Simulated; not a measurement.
# ZnPt: response to strain, part 2 of 2

Aim: deform ZnPt (equal xy, yz and zx engineering shear strains of -1 %) and compute stress, forces and field gradients with LAPW, PAW and all-electron datasets made for the crystal.

DFT PBEsol; a database cell (COD). «Crystal datasets» are all-electron PAW datasets made for this crystal. The steps go on from the part before.

## 5. Datasets made for this crystal

input.yaml reads:

```yaml
crystal:
  lattice:
    - [2.864, -0.01432, -0.01432]
    - [-0.01432, 2.864, -0.01432]
    - [-0.01755, -0.01755, 3.51]
  atoms:
    - { symbol: Zn, position: [0.5, 0.5, 0.5] }
    - { symbol: Pt, position: [0.0, 0.0, 0.0] }
kpoints:
  mp_grid: { grid: [11, 11, 9] }
scf:
  occupations: { method: fermi_dirac, width: 0.05 }
hamiltonian:
  xc: pbesol
  pseudopotentials: { kind: all_electron, datasets: crystal }
output:
  forces: true
  stress: true
  eigenvalues: true
  efg: { contact_densities: true }
```

Command:

```bash
$ dft run input.yaml --threads 1 --pin off --max-ram 3072MiB --backend cpu --events-out ev --progress --plain --runs-dir out
```

Output:

```text
hamiltonian.pseudopotentials.datasets: crystal makes datasets for this crystal and solves the spheres of its atoms anew in each pass: cutoff 280.0 eV, the density's 1120.0 eV; for an error of 0.50 meV an atom under PBE, 1.0 meV for the cell; an energy difference from a run of another recipe may be off by several times the error for the cell, under r2SCAN by more, where some 0.1 meV an atom stays at smaller errors; Zn in spheres of 1.296 Å, 12 of its electrons in bands, 8 on its site; Pt in spheres of 1.349 Å, 10 of its electrons in bands, 8 on its site; only band paths and densities of states list, in semicore columns, the levels of the semicore shells that are solved separately: 3s of Zn, 3p of Zn, 5s of Pt, 5p of Pt
Pt: output.efg is read without spin–orbit coupling, which moves field gradients at and beside such atoms by some per cent and up to a factor of two; PAW files take it under magnetization.noncollinear and magnetization.spin_orbit
Engine: dft
Pseudopotentials: kind: all_electron
Pseudopotential: Zn, paw, valence charge 20, recommended cutoff 280 eV (normal), Koelling and Harmon's equation, gaussian nucleus
Pseudopotential: Pt, paw, valence charge 18, recommended cutoff 280 eV (normal), Koelling and Harmon's equation, gaussian nucleus
Functional definition: PBEsol
  exchange = pbesol_x
  correlation = pbesol_c
Crystal: 2 atoms, lattice volume = 28.789 Å³
Basis set: ecut = 280 eV, 293 PW (Γ), exchange–correlation on 32×32×40 points (8 copies of the dense FFT grid, shifted against one another)
Bands: 15, of which v1, the nominal top of the filled ones, is band 11 counted from 1 (10 counted from 0)
Symmetry: 4 space group operations
Space group: C2/m (ITA 12), of the structure as read, at distance tolerance 3.1e-5 Å
k-points: 300 of 1089
Non-local potential: Zn, projectors of the file, l = 0: 1, l = 1: 1, l = 2: 2
Non-local potential: Pt, projectors of the file, l = 0: 1, l = 1: 1, l = 2: 2
PAW form: soft (Blöchl's): semilocal exchange-correlation on the pseudo side does not see the compensation charge
PAW one-centre angular grid: Zn, 590 points (default); XC on its mesh's 1905 points in the sphere
PAW one-centre angular grid: Pt, 590 points (default); XC on its mesh's 1809 points in the sphere
Initial density: superposition of atomic densities (neutral atoms: chi_scale 0, normalization atom)
Initial wavefunctions: pseudopotential atomic-orbital guess
Functional: x = pbesol(κ = 0.804, μ = 0.12345679012345678), c = pbesol(β = 0.046)
iter 1 solved again at ethr=8.27e-3 eV; its pass at ethr=1.00e-1 eV (dr2=1.82e0 eV) is discarded
SCF iter   1: F=—  HF=-549654.590106 eV  |F-HF|=—  |Δ(HF+E_count)|=         —  Δρ=8.13e-2  dr2=1.85e0  ethr=8.27e-3  ⟨swp⟩=2.2  Hψ=24363  notcnv=0
preconditioner: auto → none  [insulator: Δε(μ)=0.184 eV  Ē_g=11.057 eV  σ=0.050 eV  W_gap=0.70  n_scr=6 (ndim 8)  ℏωp=32.5 eV  f_vac=0.000  D(μ)=0.21/eV (n_scr^D=0)  ε∞_Penn≈9.6]
SCF iter   2: F=—  HF=-549654.270638 eV  |F-HF|=—  |Δ(HF+E_count)|=   3.19e-1  Δρ=2.23e-2  dr2=2.43e-1  ethr=8.27e-3  ⟨swp⟩=3.0  Hψ=10990  notcnv=0
SCF iter   3: F=—  HF=-549654.203596 eV  |F-HF|=—  |Δ(HF+E_count)|=   6.70e-2  Δρ=1.85e-2  dr2=1.07e-1  ethr=1.11e-3  ⟨swp⟩=3.1  Hψ=11778  notcnv=0  defer=4
SCF iter   4: F=—  HF=-549654.190819 eV  |F-HF|=—  |Δ(HF+E_count)|=   1.28e-2  Δρ=5.56e-3  dr2=1.31e-2  ethr=4.88e-4  ⟨swp⟩=3.0  Hψ=11695  notcnv=0  defer=3
iter 5 solved again at ethr=6.73e-7 eV; its pass at ethr=5.94e-5 eV (dr2=1.48e-4 eV) is discarded
SCF iter   5: F=—  HF=-549654.184797 eV  |F-HF|=—  |Δ(HF+E_count)|=   6.02e-3  Δρ=1.01e-3  dr2=1.68e-4  ethr=6.73e-7  ⟨swp⟩=2.1  Hψ=20855  notcnv=0
SCF iter   6: F=—  HF=-549654.184612 eV  |F-HF|=—  |Δ(HF+E_count)|=   1.85e-4  Δρ=5.72e-4  dr2=6.83e-5  ethr=6.73e-7  ⟨swp⟩=3.0  Hψ=9060  notcnv=0
SCF iter   7: F=—  HF=-549654.184523 eV  |F-HF|=—  |Δ(HF+E_count)|=   8.85e-5  Δρ=6.30e-5  dr2=4.52e-7  ethr=3.11e-7  ⟨swp⟩=3.0  Hψ=9583  notcnv=0
SCF iter   8: F=—  HF=-549654.184525 eV  |F-HF|=—  |Δ(HF+E_count)|=   2.29e-6  Δρ=2.49e-5  dr2=1.52e-7  ethr=2.05e-9  ⟨swp⟩=3.0  Hψ=11034  notcnv=0
SCF iter   9: F=-549654.184525 eV  HF=-549654.184525 eV  |F-HF|=1.86e-9  |Δ(HF+E_count)|=   2.84e-8  Δρ=5.11e-6  dr2=4.21e-9  ethr=6.90e-10  ⟨swp⟩=2.7  Hψ=8030  notcnv=0
SCF 1 converged in 9 iterations: F = -549654.184529 eV  dr2 = 4.21e-9
  Residual-converged pass: ⟨swp⟩=3.0  Hψ=10757  notcnv=0  max |occ|·‖R‖ = 5.3e-6 eV (tolerance 5.3e-6 eV)  dr2=4.43e-9  dr2_onsite=5.95e-9  max |Δocc| = 1.6e-10
SCF converged after 9 iterations
Free energy (F): -549654.184529 eV
Harris-Foulkes:  -549654.184529 eV  (|F-HF|=1.86e-9)
Internal energy: -549654.179168 eV  (E = F + TS)
E sigma→0 (E₀):  -549654.181849 eV
Entropy (-TS):   -0.005361 eV (-2.680 meV/atom)
Past the cutoff: the bands carry plane waves up to 1.75 times it, of which those up to 1.5 times it add -0.000352 eV an atom, each by itself; the spheres take 0.000385 eV an atom off the energy for waves past 1.75 times it
By the cutoff:   a pressure is off by up to 0.010 GPa (1.2 times the spheres' own share and the shells' term, over an atom's volume, and 0.004 GPa: a bound that held against runs at twice the plane waves)
Past the cutoffs: a stress includes 0.0037 GPa for waves and charges beyond them, in addition to the slope of what the spheres take
In the spheres:  the bands' charges fall short by 5.8e-6 e at most (sound up to 1e-3), those of shells solved beside the bands by 5.4e-7 e (sound up to 5e-4)
Fermi energy:    22.064730 eV
--- Per-component energies (eV) ---
  The terms above E_closure are by the made datasets' own strengths, without shells solved beside the bands.
--- Forces (eV/Å), atoms counted from 1 ---
  atom   1  Zn    -0.00000000     0.00000000    -0.00000000
  atom   2  Pt     0.00000000     0.00000000     0.00000000
  max |Σ_I F_I| component: 5.52e-30 eV/Å
--- Stress (GPa, compression-positive) ---
       -5.805717       0.430768       0.763869
        0.430768      -5.805717       0.763869
        0.763869       0.763869      -5.753900
  P = ⅓ Tr σ = -5.7884 GPa (-57.884 kbar)
  It holds what live shells' own plane waves past their cutoff add
--- PAW observables at the nuclei: V_zz in 10²¹ V/m², potentials from the cell's mean, atoms counted from 1 ---
  atom   1  Zn V_zz =    -2.218330   η = 0.0387   by run symmetry: allowed
            electrostatic potential = -3953.713342 V   contact ρ = 166339.916538 e/Å³
  atom   2  Pt V_zz =   +16.825654   η = 0.0347   by run symmetry: allowed
            electrostatic potential = -16119.838939 V   contact ρ = 12062180.974024 e/Å³
--- Band table (eV; the first three rows and the last of 300) ---
  k-point 0: bands = ["11.7272", "14.4525", "14.5086", "15.2448", "15.2766", "15.4954", "17.5527", "18.1715", "20.6295", "20.6318", "21.1983", "24.5462", "30.4530"]
  k-point 1: bands = ["11.9082", "14.4960", "14.5411", "15.2581", "15.2875", "15.5007", "17.5159", "18.1065", "20.5112", "20.5154", "21.1899", "23.6716", "30.8078"]
  k-point 2: bands = ["12.4369", "14.6068", "14.6273", "15.2930", "15.3161", "15.5142", "17.4186", "17.8538", "20.2226", "20.2421", "21.1686", "22.0946", "31.7911"]
  k-point 299: bands = ["14.7940", "14.9601", "14.9779", "15.5128", "15.7238", "16.5870", "17.0181", "17.2033", "20.7715", "22.0867", "24.9372", "25.8089", "27.2033"]
```

It took 41 s on 1 thread of Intel Xeon Platinum 8259CL at 2.50GHz (Skylake/Cascade Lake), shared host; peak memory 0.85 GiB.

Result: pressure -5.79 GPa; no gap; Vzz Zn1 -2.22 (η = 0.04), Pt2 16.83 (η = 0.03) (10²¹ V/m²).

## 6. Stress and forces compared

Stress (GPa, compression positive):

```csv
method,xx,yy,zz,yz,xz,xy
LAPW,-5.81,-5.81,-5.76,0.76,0.76,0.43
PAW,-5.82,-5.82,-5.80,0.76,0.76,0.43
crystal datasets,-5.81,-5.81,-5.75,0.76,0.76,0.43
```

```
          method  pressure (GPa)  Vzz Zn1 (10²¹ V/m²)  Vzz Pt2 (10²¹ V/m²)  SCF cycles, all passes
            LAPW           -5.79                    –                    –                       8
             PAW           -5.81                -2.22                16.41                       6
crystal datasets           -5.79                -2.22                16.83                       9
```

## 7. Summary of results

The summary covers parts 1 to 2.

```
                                 quantity                                              value
                                 pressure  LAPW -5.79, PAW -5.81, crystal datasets -5.79 GPa
largest shear or deviatoric stress (LAPW)                                           0.76 GPa
```

**Reading.** The largest part of the stress beyond the pressure is 0.76 GPa in size; the atoms are carried along and not relaxed. No run of the undeformed cell stands beside it, so the pressure holds what the given cell had before the change. PAW: stress within 0.04 GPa of LAPW. Crystal datasets: stress within 0.01 GPa of LAPW. Spin-orbit coupling is left out, though the cell holds Pt; in elements this heavy it can shift bands and gaps by tenths of an eV.
